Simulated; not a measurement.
# Rb6Zn: what a guessed cell relaxes into, part 2 of 3

The task: take a trial cell of Rb6Zn to zero force and stress.

DFT PBE, scalar-relativistic, plane waves, PAW. The steps go on from the part before.

**4. Final relaxation**

The end of the coarse run is made exact in the group found at a tolerance of 0.06 Å and reduced to its primitive cell.

input.yaml

```yaml
crystal:
  lattice:
    - [10.2077056725, 0.0, 0.0]
    - [0.0, 10.2077056725, 0.0]
    - [0.0, 0.0, 10.2077056725]
  atoms:
    - { symbol: Rb, position: [0.1916736851, 0.5, 0.5] }
    - { symbol: Rb, position: [0.5, 0.5, 0.8083263149] }
    - { symbol: Rb, position: [0.5, 0.5, 0.1916736851] }
    - { symbol: Rb, position: [0.5, 0.1916736851, 0.5] }
    - { symbol: Rb, position: [0.5, 0.8083263149, 0.5] }
    - { symbol: Rb, position: [0.8083263149, 0.5, 0.5] }
    - { symbol: Zn, position: [0.0, 0.0, 0.0] }
basis:
  ecutwfc: 420
kpoints:
  mp_grid: { grid: [4, 4, 4] }
hamiltonian:
  xc: pbe
scf:
  occupations: { method: gaussian, width: 0.1 }
output:
  forces: true
  stress: true
  eigenvalues: true
  write_density: true
  write_potential: true
  elf: true
  volumetric_format: npy
relax:
  adjacent_minimum: "off"
  f_tol: 0.01
  max_steps: 80
  cell: { stress_tol: 0.05 }
```

Launch:

```
> dft run input.yaml --threads 1 --pin off --max-ram 2560MiB --backend cpu --events-out ev --progress --plain --runs-dir out
```

Standard output:

```text
Warning: RAYON_NUM_THREADS=1 ignored (pool sized by the plan → 1); use --threads N
[... 9 set-up lines as earlier in the session ...]
Crystal: 7 atoms, lattice volume = 1063.615 Å³
Basis set: ecut = 420 eV, 20719 PW (Γ), exchange–correlation on 144×144×144 points (8 copies of the dense FFT grid, shifted against one another)
Bands: 40, of which v1, the nominal top of the filled ones, is band 33 counted from 1 (32 counted from 0)
[... 1 set-up line as earlier in the session ...]
Space group: Pm-3m (ITA 221), of the structure as read, at distance tolerance 1.0e-4 Å
k-points: 10 of 64
[... 8 set-up lines as earlier in the session ...]
SCF iter   1: F=—  HF=-22919.990080 eV  |F-HF|=—  |Δ(HF+E_count)|=         —  Δρ=7.69e-4  dr2=3.33e-2  ethr=1.77e-3  ⟨swp⟩=12.6  Hψ=1996  notcnv=0
preconditioner: auto → LDOS  [metal: Δε(μ)=0.018 eV  Ē_g=2.148 eV  σ=0.100 eV  W_gap=0.10  n_scr=80 (ndim 8)  ℏωp=3.2 eV  f_vac=0.354  D(μ)=6.03/eV (n_scr^D=18)  β→1.0]
SCF iter   2: F=—  HF=-22919.997444 eV  |F-HF|=—  |Δ(HF+E_count)|=   7.36e-3  Δρ=4.27e-4  dr2=6.03e-3  ethr=5.05e-5  ⟨swp⟩=2.8  Hψ=664  notcnv=0  defer=9
SCF iter   3: F=—  HF=-22920.002144 eV  |F-HF|=—  |Δ(HF+E_count)|=   4.70e-3  Δρ=9.18e-4  dr2=6.09e-3  ethr=9.13e-6  ⟨swp⟩=2.0  Hψ=479  notcnv=0  defer=9
SCF iter   4: F=—  HF=-22919.999099 eV  |F-HF|=—  |Δ(HF+E_count)|=   3.04e-3  Δρ=1.76e-4  dr2=3.30e-4  ethr=9.13e-6  ⟨swp⟩=2.0  Hψ=522  notcnv=0  defer=9
SCF iter   5: F=—  HF=-22919.999204 eV  |F-HF|=—  |Δ(HF+E_count)|=   1.04e-4  Δρ=2.47e-5  dr2=1.70e-5  ethr=5.00e-7  ⟨swp⟩=2.3  Hψ=501  notcnv=0  defer=9
SCF iter   6: F=—  HF=-22919.999513 eV  |F-HF|=—  |Δ(HF+E_count)|=   3.09e-4  Δρ=8.11e-6  dr2=2.77e-6  ethr=2.57e-8  ⟨swp⟩=2.7  Hψ=673  notcnv=0  defer=9
SCF iter   7: F=—  HF=-22919.999518 eV  |F-HF|=—  |Δ(HF+E_count)|=   5.07e-6  Δρ=3.15e-6  dr2=5.13e-7  ethr=4.20e-9  ⟨swp⟩=3.9  Hψ=699  notcnv=0  defer=9
SCF iter   8: F=-22919.999519 eV  HF=-22919.999519 eV  |F-HF|=4.92e-9  |Δ(HF+E_count)|=   6.27e-7  Δρ=7.36e-7  dr2=2.13e-8  ethr=1.52e-10  ⟨swp⟩=26.2  Hψ=3906  notcnv=0
SCF 1 converged in 8 iterations: F = -22919.999519 eV  dr2 = 2.13e-8
relax step   1: F+E_penalty+E_count = -22919.99951882 eV  Δ(F+E_penalty+E_count) = +0.000e0 eV  max|allowed force component| = 2.193e-3 eV/Å  Δτ_max = 0.0000 Å  P = +0.343 GPa  Ω = 1063.615 Å³  (8 SCF iters, dr2 threshold 1.00e-7 eV, accepted)
Crystal: 7 atoms, lattice volume = 1095.246 Å³
Basis set: ecut = 420 eV, 21367 PW (Γ), exchange–correlation on 144×144×144 points (8 copies of the dense FFT grid, shifted against one another)
Initial density: handed on by an earlier stage of this run
Initial wavefunctions: those handed on with the density
iter 1 solved again at ethr=4.71e-6 eV; its pass at ethr=3.10e-3 eV (dr2=3.11e-3 eV) is discarded
SCF iter   1: F=—  HF=-22920.061862 eV  |F-HF|=—  |Δ(HF+E_count)|=         —  Δρ=2.88e-4  dr2=3.05e-3  ethr=4.71e-6  ⟨swp⟩=3.6  Hψ=2350  notcnv=0
preconditioner: auto → LDOS  [metal: Δε(μ)=0.023 eV  Ē_g=2.202 eV  σ=0.100 eV  W_gap=0.13  n_scr=80 (ndim 8)  ℏωp=3.2 eV  f_vac=0.379  D(μ)=5.85/eV (n_scr^D=18)  β→1.0]
SCF iter   2: F=—  HF=-22920.063345 eV  |F-HF|=—  |Δ(HF+E_count)|=   1.48e-3  Δρ=5.98e-4  dr2=2.72e-3  ethr=4.62e-6  ⟨swp⟩=2.0  Hψ=490  notcnv=0
SCF iter   3: F=—  HF=-22920.062084 eV  |F-HF|=—  |Δ(HF+E_count)|=   1.26e-3  Δρ=8.05e-5  dr2=1.66e-4  ethr=4.11e-6  ⟨swp⟩=2.0  Hψ=540  notcnv=0
SCF iter   4: F=—  HF=-22920.062347 eV  |F-HF|=—  |Δ(HF+E_count)|=   2.64e-4  Δρ=2.08e-5  dr2=2.41e-5  ethr=2.51e-7  ⟨swp⟩=2.0  Hψ=479  notcnv=0
SCF iter   5: F=—  HF=-22920.062345 eV  |F-HF|=—  |Δ(HF+E_count)|=   2.26e-6  Δρ=5.47e-6  dr2=5.23e-7  ethr=3.65e-8  ⟨swp⟩=2.9  Hψ=699  notcnv=0
SCF iter   6: F=-22920.062345 eV  HF=-22920.062346 eV  |F-HF|=1.27e-7  |Δ(HF+E_count)|=   5.03e-7  Δρ=2.57e-6  dr2=2.52e-7  ethr=4.45e-10  ⟨swp⟩=21.1  Hψ=3573  notcnv=0
SCF 2 converged in 6 iterations: F = -22920.062345 eV  dr2 = 2.52e-7
relax step   2: F+E_penalty+E_count = -22920.06234542 eV  Δ(F+E_penalty+E_count) = -6.283e-2 eV  max|allowed force component| = 3.910e-3 eV/Å  Δτ_max = 0.0067 Å  P = +0.298 GPa  Ω = 1095.246 Å³  energy of the carried Pulay correction = -1.955e-4 eV  (6 SCF iters, dr2 threshold 2.94e-7 eV, accepted)
Crystal: 7 atoms, lattice volume = 1261.567 Å³
Basis set: ecut = 420 eV, 24837 PW (Γ), exchange–correlation on 144×144×144 points (8 copies of the dense FFT grid, shifted against one another)
iter 1 solved again at ethr=1.24e-4 eV; its pass at ethr=3.10e-3 eV (dr2=8.21e-2 eV) is discarded
SCF iter   1: F=—  HF=-22920.297433 eV  |F-HF|=—  |Δ(HF+E_count)|=         —  Δρ=1.30e-3  dr2=8.04e-2  ethr=1.24e-4  ⟨swp⟩=2.8  Hψ=2378  notcnv=0
preconditioner: auto → LDOS  [metal: Δε(μ)=0.033 eV  Ē_g=2.216 eV  σ=0.100 eV  W_gap=0.18  n_scr=92 (ndim 8)  ℏωp=3.0 eV  f_vac=0.416  D(μ)=5.96/eV (n_scr^D=18)  β→1.0]
SCF iter   2: F=—  HF=-22920.301152 eV  |F-HF|=—  |Δ(HF+E_count)|=   3.72e-3  Δρ=2.68e-3  dr2=6.36e-2  ethr=1.22e-4  ⟨swp⟩=5.4  Hψ=839  notcnv=0  defer=3
SCF iter   3: F=—  HF=-22920.272242 eV  |F-HF|=—  |Δ(HF+E_count)|=   2.89e-2  Δρ=1.94e-4  dr2=2.92e-3  ethr=9.63e-5  ⟨swp⟩=3.0  Hψ=580  notcnv=0  defer=3
SCF iter   4: F=—  HF=-22920.271922 eV  |F-HF|=—  |Δ(HF+E_count)|=   3.20e-4  Δρ=1.04e-4  dr2=6.54e-4  ethr=4.43e-6  ⟨swp⟩=1.9  Hψ=422  notcnv=0  defer=3
SCF iter   5: F=—  HF=-22920.271831 eV  |F-HF|=—  |Δ(HF+E_count)|=   9.09e-5  Δρ=3.08e-5  dr2=1.79e-5  ethr=9.91e-7  ⟨swp⟩=2.1  Hψ=479  notcnv=0  defer=3
SCF iter   6: F=—  HF=-22920.272063 eV  |F-HF|=—  |Δ(HF+E_count)|=   2.32e-4  Δρ=8.48e-6  dr2=3.02e-6  ethr=2.70e-8  ⟨swp⟩=3.0  Hψ=707  notcnv=0  defer=3
SCF iter   7: F=-22920.272064 eV  HF=-22920.272064 eV  |F-HF|=4.68e-8  |Δ(HF+E_count)|=   4.67e-7  Δρ=2.91e-6  dr2=1.75e-7  ethr=3.36e-10  ⟨swp⟩=23.7  Hψ=4915  notcnv=0
SCF 3 converged in 7 iterations: F = -22920.272064 eV  dr2 = 1.75e-7
relax step   3: F+E_penalty+E_count = -22920.27206388 eV  Δ(F+E_penalty+E_count) = -2.097e-1 eV  max|allowed force component| = 1.324e-2 eV/Å  Δτ_max = 0.0190 Å  P = +0.122 GPa  Ω = 1261.567 Å³  energy of the carried Pulay correction = -1.137e-3 eV  (7 SCF iters, dr2 threshold 2.22e-7 eV, accepted)
[... 13 lines left out ...]
relax step   4: F+E_penalty+E_count = -22920.34138129 eV  Δ(F+E_penalty+E_count) = -6.932e-2 eV  max|allowed force component| = 1.294e-2 eV/Å  Δτ_max = 0.0466 Å  P = +0.011 GPa  Ω = 1439.881 Å³  energy of the carried Pulay correction = -2.008e-3 eV  (8 SCF iters, dr2 threshold 3.75e-8 eV, accepted)
[... 12 lines left out ...]
relax step   5: F+E_penalty+E_count = -22920.34168172 eV  Δ(F+E_penalty+E_count) = -3.004e-4 eV  max|allowed force component| = 1.361e-2 eV/Å  Δτ_max = 0.0188 Å  P = -0.003 GPa  Ω = 1457.461 Å³  energy of the carried Pulay correction = -2.088e-3 eV  (7 SCF iters, dr2 threshold 1.05e-8 eV, accepted)
[... 10 lines left out ...]
relax step   6: F+E_penalty+E_count = -22920.34220104 eV  Δ(F+E_penalty+E_count) = -5.193e-4 eV  max|allowed force component| = 2.639e-4 eV/Å  Δτ_max = 0.0108 Å  P = -0.000 GPa  Ω = 1456.029 Å³  energy of the carried Pulay correction = -2.081e-3 eV  (6 SCF iters, dr2 threshold 1.16e-8 eV, accepted)
Basis set: ecut = 420 eV, 28425 PW (Γ), exchange–correlation on 160×160×160 points (8 copies of the dense FFT grid, shifted against one another)
Initial wavefunctions: pseudopotential atomic-orbital guess (no wavefunctions were taken with the density)
iter 1 solved again at ethr=1.35e-5 eV; its pass at ethr=3.10e-3 eV (dr2=8.91e-3 eV) is discarded
SCF iter   1: F=—  HF=-22920.290026 eV  |F-HF|=—  |Δ(HF+E_count)|=         —  Δρ=4.45e-4  dr2=2.64e-3  ethr=1.35e-5  ⟨swp⟩=4.3  Hψ=2842  notcnv=0
preconditioner: auto → LDOS  [metal: Δε(μ)=0.031 eV  Ē_g=2.068 eV  σ=0.100 eV  W_gap=0.17  n_scr=92 (ndim 8)  ℏωp=2.8 eV  f_vac=0.444  D(μ)=7.15/eV (n_scr^D=18)  β→1.0]
SCF iter   2: F=—  HF=-22920.350220 eV  |F-HF|=—  |Δ(HF+E_count)|=   6.02e-2  Δρ=2.22e-4  dr2=1.50e-3  ethr=4.00e-6  ⟨swp⟩=3.9  Hψ=693  notcnv=0
SCF iter   3: F=—  HF=-22920.346759 eV  |F-HF|=—  |Δ(HF+E_count)|=   3.46e-3  Δρ=7.77e-5  dr2=3.68e-4  ethr=2.27e-6  ⟨swp⟩=2.0  Hψ=497  notcnv=0
SCF iter   4: F=—  HF=-22920.345350 eV  |F-HF|=—  |Δ(HF+E_count)|=   1.41e-3  Δρ=7.64e-5  dr2=1.51e-4  ethr=5.58e-7  ⟨swp⟩=2.7  Hψ=504  notcnv=0
SCF iter   5: F=—  HF=-22920.350463 eV  |F-HF|=—  |Δ(HF+E_count)|=   5.11e-3  Δρ=1.63e-5  dr2=2.72e-5  ethr=2.28e-7  ⟨swp⟩=3.8  Hψ=602  notcnv=0
SCF iter   6: F=—  HF=-22920.350587 eV  |F-HF|=—  |Δ(HF+E_count)|=   1.24e-4  Δρ=1.77e-5  dr2=3.67e-5  ethr=4.12e-8  ⟨swp⟩=2.0  Hψ=490  notcnv=0
SCF iter   7: F=—  HF=-22920.350754 eV  |F-HF|=—  |Δ(HF+E_count)|=   1.67e-4  Δρ=4.60e-6  dr2=1.33e-6  ethr=4.12e-8  ⟨swp⟩=2.7  Hψ=453  notcnv=0
SCF iter   8: F=—  HF=-22920.350179 eV  |F-HF|=—  |Δ(HF+E_count)|=   5.75e-4  Δρ=2.63e-6  dr2=3.97e-7  ethr=2.01e-9  ⟨swp⟩=2.4  Hψ=484  notcnv=0
SCF iter   9: F=—  HF=-22920.350180 eV  |F-HF|=—  |Δ(HF+E_count)|=   3.34e-7  Δρ=1.68e-6  dr2=2.13e-7  ethr=6.01e-10  ⟨swp⟩=2.0  Hψ=440  notcnv=0
SCF iter  10: F=—  HF=-22920.350180 eV  |F-HF|=—  |Δ(HF+E_count)|=   4.06e-7  Δρ=2.88e-7  dr2=8.33e-9  ethr=3.23e-10  ⟨swp⟩=2.0  Hψ=440  notcnv=0
SCF iter  11: F=—  HF=-22920.350180 eV  |F-HF|=—  |Δ(HF+E_count)|=   3.92e-9  Δρ=1.65e-7  dr2=2.39e-9  ethr=1.26e-11  ⟨swp⟩=3.9  Hψ=758  notcnv=0
SCF iter  12: F=—  HF=-22920.350180 eV  |F-HF|=—  |Δ(HF+E_count)|=   1.06e-8  Δρ=6.14e-8  dr2=7.62e-11  ethr=3.62e-12  ⟨swp⟩=3.0  Hψ=485  notcnv=0
SCF iter  13: F=-22920.350180 eV  HF=-22920.350180 eV  |F-HF|=1.09e-11  |Δ(HF+E_count)|=   1.15e-9  Δρ=1.14e-8  dr2=4.31e-12  ethr=1.00e-12  ⟨swp⟩=16.3  Hψ=2508  notcnv=0
SCF 7 converged in 13 iterations: F = -22920.350180 eV  dr2 = 4.31e-12
relax step   7: F+E_penalty+E_count = -22920.35018013 eV  Δ(F+E_penalty+E_count) = -7.979e-3 eV  max|allowed force component| = 2.920e-4 eV/Å  Δτ_max = 0.0000 Å  P = +0.012 GPa  Ω = 1456.029 Å³  stress off target by 1.22e-2 GPa  SCF on the basis re-selected at this cell (its energy is not comparable with the rows above)  (13 SCF iters)
basis re-selected at this cell: Δ(F+E_penalty+E_count) = -7.979e-3 eV, ΔP = +0.012 GPa vs the last step (what re-selecting the basis moved, of the pressure what is left beyond the Pulay correction that the steps carried, after the strain that the cell walked since its last selection, with what the two solves' SCF thresholds leave and, on support functions, any second-order correction that the steps lacked; it is no measure of the basis error at this ecutwfc). The dense FFT grid was sized anew with the basis: this SCF ran on 80×80×80 points, the steps before it on 72×72×72, so part of this shift can come from that change (see relax.cell in the input reference). This SCF's stress stands 1.22e-2 GPa from its target on what of the cell is left free (relax.cell.stress_tol is 5.00e-2 GPa) and its largest allowed force component is 2.92e-4 eV/Å (relax.f_tol is 1.00e-2 eV/Å): within both
WARN: The input density's exchange-correlation potential varies sharply where the density is thin. Do not read a vacuum level from v_tot or v_xc, or from such a field of the output density. On a cell that repeats whose density bears no net charge and no dipole along the vacuum's axis use v_es (v_loc + v_h of the components); under efield.dipole_correction with no amplitude use v_es + v_field, which holds any external_charges[].barrier, or the levels of the report's work_function block, which leave it out; under a non-zero efield.amplitude the vacuum is tilted and has no level; on a cell that repeats and bears such a dipole with no correction it is tilted too, and efield.dipole_correction with no amplitude gives each side of its ramp a level where efield: is served; in a cell that repeats whose density bears a net charge (total_charge, or a fill off its count) it is curved and has none; of a slab under crystal.periodic whose density bears no net charge use v_es, which has a level on each side, short of where the two are joined; of another it falls or rises all the way out and has none; of a slab beside external_charges read slab_vacuum_level instead, which it has where they leave it neutral. The grid or the basis barely resolves most such structure, and the values can differ between equally converged runs; as a rule a tighter scf.convergence.dr2_threshold does not remove it. Where the density itself ripples (under the LDA too) a higher basis.ecutwfc lessens it. The files hold the spikes' plane waves up to the density's cutoff. Files: v_tot and the like, and their columns of v_z.tsv (output.write_potential); v_xc and the like, and their columns of v_comp_z.tsv (output.write_potential_components); where files of the output density stand in their place, no point of their own thin density is over the threshold below, and this is of outcome.potential() and, of a run that writes arrays (npy), the arrays of these names. Measured: with its Gaussian average of σ = 0.25 Å subtracted twice, the exchange-correlation potential is over 0.1 eV at 49087 of the grid points where the equally averaged density (valence and model cores) is under 1e-3 e/Å³, and 1.04 eV at the most among them, at an averaged density of 1.4e-4 e/Å³. See output.write_potential in the manual, Limitations
SCF converged after 13 iterations
Free energy (F): -22920.350180 eV
Harris-Foulkes:  -22920.350180 eV  (|F-HF|=1.09e-11)
Internal energy: -22920.314978 eV  (E = F + TS)
E sigma→0 (E₀):  -22920.332579 eV
Entropy (-TS):   -0.035202 eV (-5.029 meV/atom)
Fermi energy:    -0.619549 eV
--- Per-component energies (eV) ---
  E_band       = -949.978536
  E_kinetic    = 1270.423321
  E_local      = -8753.787999  (includes V_loc(G=0)·N_el)
  E_nonlocal   = 1654.898785
  E_hartree    = 3175.004481
  E_xc         = -907.829560
  E_vxc        = -855.832399  (∫ρ·V_xc dr)
  E_paw        = -17534.141965  (= ΣΔE_a)
  E_vpaw       = -615.688955  (= ΣTr[D̂ρ^β])
  E_aug_tail   = -0.000369  (compensation charges beyond the density's cutoff)
  E_ewald      = -1824.881671
  E_smearing   = -0.035202  (= −TS)
  E_closure    = -0.000000  (closes the sum)
  Σ components = -22920.350180   (vs F -22920.350180, Δ=0.00e0)
--- Forces (eV/Å), atoms counted from 1 ---
  atom   1  Rb     0.00029200    -0.00000000    -0.00000000
  atom   2  Rb    -0.00000000     0.00000000    -0.00029200
  atom   3  Rb    -0.00000000    -0.00000000     0.00029200
  atom   4  Rb    -0.00000000     0.00029200    -0.00000000
  atom   5  Rb     0.00000000    -0.00029200     0.00000000
  atom   6  Rb    -0.00029200     0.00000000     0.00000000
  atom   7  Zn    -0.00000000     0.00000000     0.00000000
  max |Σ_I F_I| component: 7.54e-18 eV/Å
--- Stress (GPa, compression-positive) ---
        0.012170      -0.000000      -0.000000
       -0.000000       0.012170      -0.000000
       -0.000000      -0.000000       0.012170
  P = ⅓ Tr σ = 0.0122 GPa (0.122 kbar)
--- Band table (eV; the first three rows and the last of 10) ---
  k-point 0: bands = ["-29.7407", "-29.7374", "-29.7374", "-29.7352", "-29.7352", "-29.7352", "-13.8852", "-13.8440", "-13.8440", "-13.8440", "-13.8434", "-13.8434", "-13.8434", "-13.8285", "-13.8285", "-13.8285", "-13.8248", "-13.8248", "-13.8040", "-13.8040", "-13.8040", "-13.7601", "-13.7601", "-13.7601", "-8.1129", "-8.1129", "-8.1129", "-8.1129", "-8.1129", "-3.9605", "-1.8145", "-0.3348", "-0.3348", "-0.3079", "-0.3079", "-0.3079", "0.1937", "0.7430", "0.7430", "0.7430"]
  k-point 1: bands = ["-29.7405", "-29.7379", "-29.7374", "-29.7352", "-29.7352", "-29.7350", "-13.8810", "-13.8525", "-13.8471", "-13.8471", "-13.8440", "-13.8412", "-13.8412", "-13.8285", "-13.8261", "-13.8261", "-13.8248", "-13.8199", "-13.8057", "-13.8057", "-13.8040", "-13.7602", "-13.7599", "-13.7599", "-8.1129", "-8.1129", "-8.1129", "-8.1129", "-8.1129", "-3.9603", "-1.7674", "-0.7614", "-0.3204", "-0.2881", "-0.2881", "0.0336", "0.3834", "0.5813", "0.5813", "0.7876"]
  k-point 2: bands = ["-29.7401", "-29.7385", "-29.7374", "-29.7352", "-29.7352", "-29.7347", "-13.8730", "-13.8637", "-13.8485", "-13.8485", "-13.8440", "-13.8406", "-13.8406", "-13.8285", "-13.8248", "-13.8235", "-13.8235", "-13.8167", "-13.8077", "-13.8077", "-13.8040", "-13.7602", "-13.7597", "-13.7597", "-8.1129", "-8.1129", "-8.1129", "-8.1129", "-8.1129", "-3.9602", "-1.7080", "-0.9610", "-0.3051", "-0.2658", "-0.2658", "0.0723", "0.4792", "0.4792", "0.8011", "0.8410"]
  k-point 9: bands = ["-29.7385", "-29.7385", "-29.7385", "-29.7375", "-29.7341", "-29.7341", "-13.8606", "-13.8606", "-13.8606", "-13.8522", "-13.8522", "-13.8522", "-13.8202", "-13.8202", "-13.8202", "-13.8123", "-13.8123", "-13.8123", "-13.8115", "-13.8115", "-13.8115", "-13.8096", "-13.7474", "-13.7474", "-8.1129", "-8.1129", "-8.1129", "-8.1129", "-8.1129", "-3.9598", "-1.4003", "-0.9175", "-0.9175", "-0.9175", "0.2128", "0.2128", "0.2128", "0.8728", "0.9787", "1.1100"]
--- Relaxed structure (6 steps of the walk, 6 accepted, 1 SCFs on fresh bases) ---
  F+E_penalty+E_count = -22920.35018013 eV   max|allowed force component| = 2.920e-4 eV/Å   (the final SCF, on the basis selected at the relaxed cell)
  cell:  # Å, volume = 1456.0286 Å³
    - [11.334176453653928, 8.810126407058902e-33, -1.0351873451081393e-33]
    - [6.755801133045851e-33, 11.334176453653928, 1.2839532962581572e-34]
    - [3.0734632029179637e-33, 1.2839532962581572e-34, 11.334176453653928]
  atoms:
    - { symbol: Rb, position: [0.19797334234427527, 0.5, 0.5] }
    - { symbol: Rb, position: [0.5, 0.5, 0.8020266576557247] }
    - { symbol: Rb, position: [0.5, 0.5, 0.19797334234427527] }
    - { symbol: Rb, position: [0.5, 0.19797334234427527, 0.5] }
    - { symbol: Rb, position: [0.5, 0.8020266576557247, 0.5] }
    - { symbol: Rb, position: [0.8020266576557247, 0.5, 0.5] }
    - { symbol: Zn, position: [-9.711002545572657e-20, -1.578037913655546e-19, -4.855501272786297e-20] }
```

Run time: 4.6 min. Hardware: 1 thread of Intel Xeon Platinum 8259CL at 2.50GHz (Skylake/Cascade Lake), shared host; peak memory 1.4 GiB.

Relaxation path:

| step | energy from step 1 (eV/cell) | largest force component (eV/Å) | pressure (GPa) | volume (Å³) |
| --- | --- | --- | --- | --- |
| 1 | 0.0000 | 0.0022 | 0.34 | 1063.62 |
| 2 | -0.0628 | 0.0039 | 0.30 | 1095.25 |
| 3 | -0.2725 | 0.0132 | 0.12 | 1261.57 |
| 4 | -0.3419 | 0.0129 | 0.01 | 1439.88 |
| 5 | -0.3422 | 0.0136 | 0.00 | 1457.46 |
| 6 | -0.3427 | 0.0003 | 0.00 | 1456.03 |
| 7 | -0.3507 | 0.0003 | 0.01 | 1456.03 |

Step 1 is the start. Step 7 repeats the geometry before it on a plane-wave basis chosen anew for that cell, so its energy need not be comparable with the rows above.

|  | before | after | change |
| --- | --- | --- | --- |
| a (Å) | 10.208 | 11.334 | +11.0 % |
| b (Å) | 10.208 | 11.334 | +11.0 % |
| c (Å) | 10.208 | 11.334 | +11.0 % |
| volume (Å³/atom) | 151.94 | 208.00 | +36.9 % |
| shortest distance (Å) | 3.913 | 4.488 | +14.7 % |
| space group (0.01 Å) | Pm-3m | Pm-3m | same |

The run keeps the 48 symmetry operations of the start, so it could not have lowered the symmetry.

Density in a lattice plane of the grid's cell (edges 11.33 and 11.33 Å, at 0.500 of the third edge), which holds Rb.

Ten even steps from ' ' (0.00 e/Å³) to '@' (2.09 e/Å³):
```
                                                
                      ......                    
                    ..##@@##..                  
                    --@@**@@--                  
                    ..**@@**..                  
                        ..                      
                                                
        ....                          ....      
      ::%%@@++..                  ..++@@%%::    
      ++@@**@@::                  ::@@**@@++    
      ::%%@@++..                  ..++@@%%::    
        ....                          ....      
                                                
                        ..                      
                    ..**@@**..                  
                    --@@**@@--                  
                    ..##@@##..                  
                      ......                    
                                                
                                                
```
Columns run along the first of these edges and rows up along the second, over one cell in 24 and 20 even steps from the bottom left corner. Atoms in the plane (fractional): Rb at (0.20, 0.50), Rb at (0.50, 0.80), Rb at (0.50, 0.20), Rb at (0.80, 0.50).

ELF in the same plane.

Values, 12 rows by 12 columns:
```
0.00 0.01 0.06 0.34 0.12 0.13 0.46 0.13 0.12 0.34 0.06 0.01
0.06 0.06 0.13 0.26 0.04 0.82 0.47 0.82 0.04 0.26 0.13 0.06
0.50 0.34 0.26 0.40 0.05 0.73 0.82 0.73 0.05 0.40 0.26 0.34
0.71 0.12 0.04 0.05 0.27 0.06 0.13 0.06 0.27 0.05 0.04 0.12
0.38 0.13 0.82 0.73 0.06 0.37 0.29 0.37 0.06 0.73 0.82 0.13
0.21 0.46 0.47 0.82 0.13 0.29 0.33 0.29 0.13 0.82 0.47 0.46
0.38 0.13 0.82 0.73 0.06 0.37 0.29 0.37 0.06 0.73 0.82 0.13
0.71 0.12 0.04 0.05 0.27 0.06 0.13 0.06 0.27 0.05 0.04 0.12
0.50 0.34 0.26 0.40 0.05 0.73 0.82 0.73 0.05 0.40 0.26 0.34
0.06 0.06 0.13 0.26 0.04 0.82 0.47 0.82 0.04 0.26 0.13 0.06
0.00 0.01 0.06 0.34 0.12 0.13 0.46 0.13 0.12 0.34 0.06 0.01
0.00 0.00 0.06 0.50 0.71 0.38 0.21 0.38 0.71 0.50 0.06 0.00
```
Columns run along the first of these edges and rows up along the second, over one cell in 12 and 12 even steps from the bottom left corner. Atoms in the plane (fractional): Rb at (0.20, 0.50), Rb at (0.50, 0.80), Rb at (0.50, 0.20), Rb at (0.80, 0.50).

Both are smooth fields of the valence electrons: close to the nuclei they are not physical.

(Part 2 of 3 ends here.)
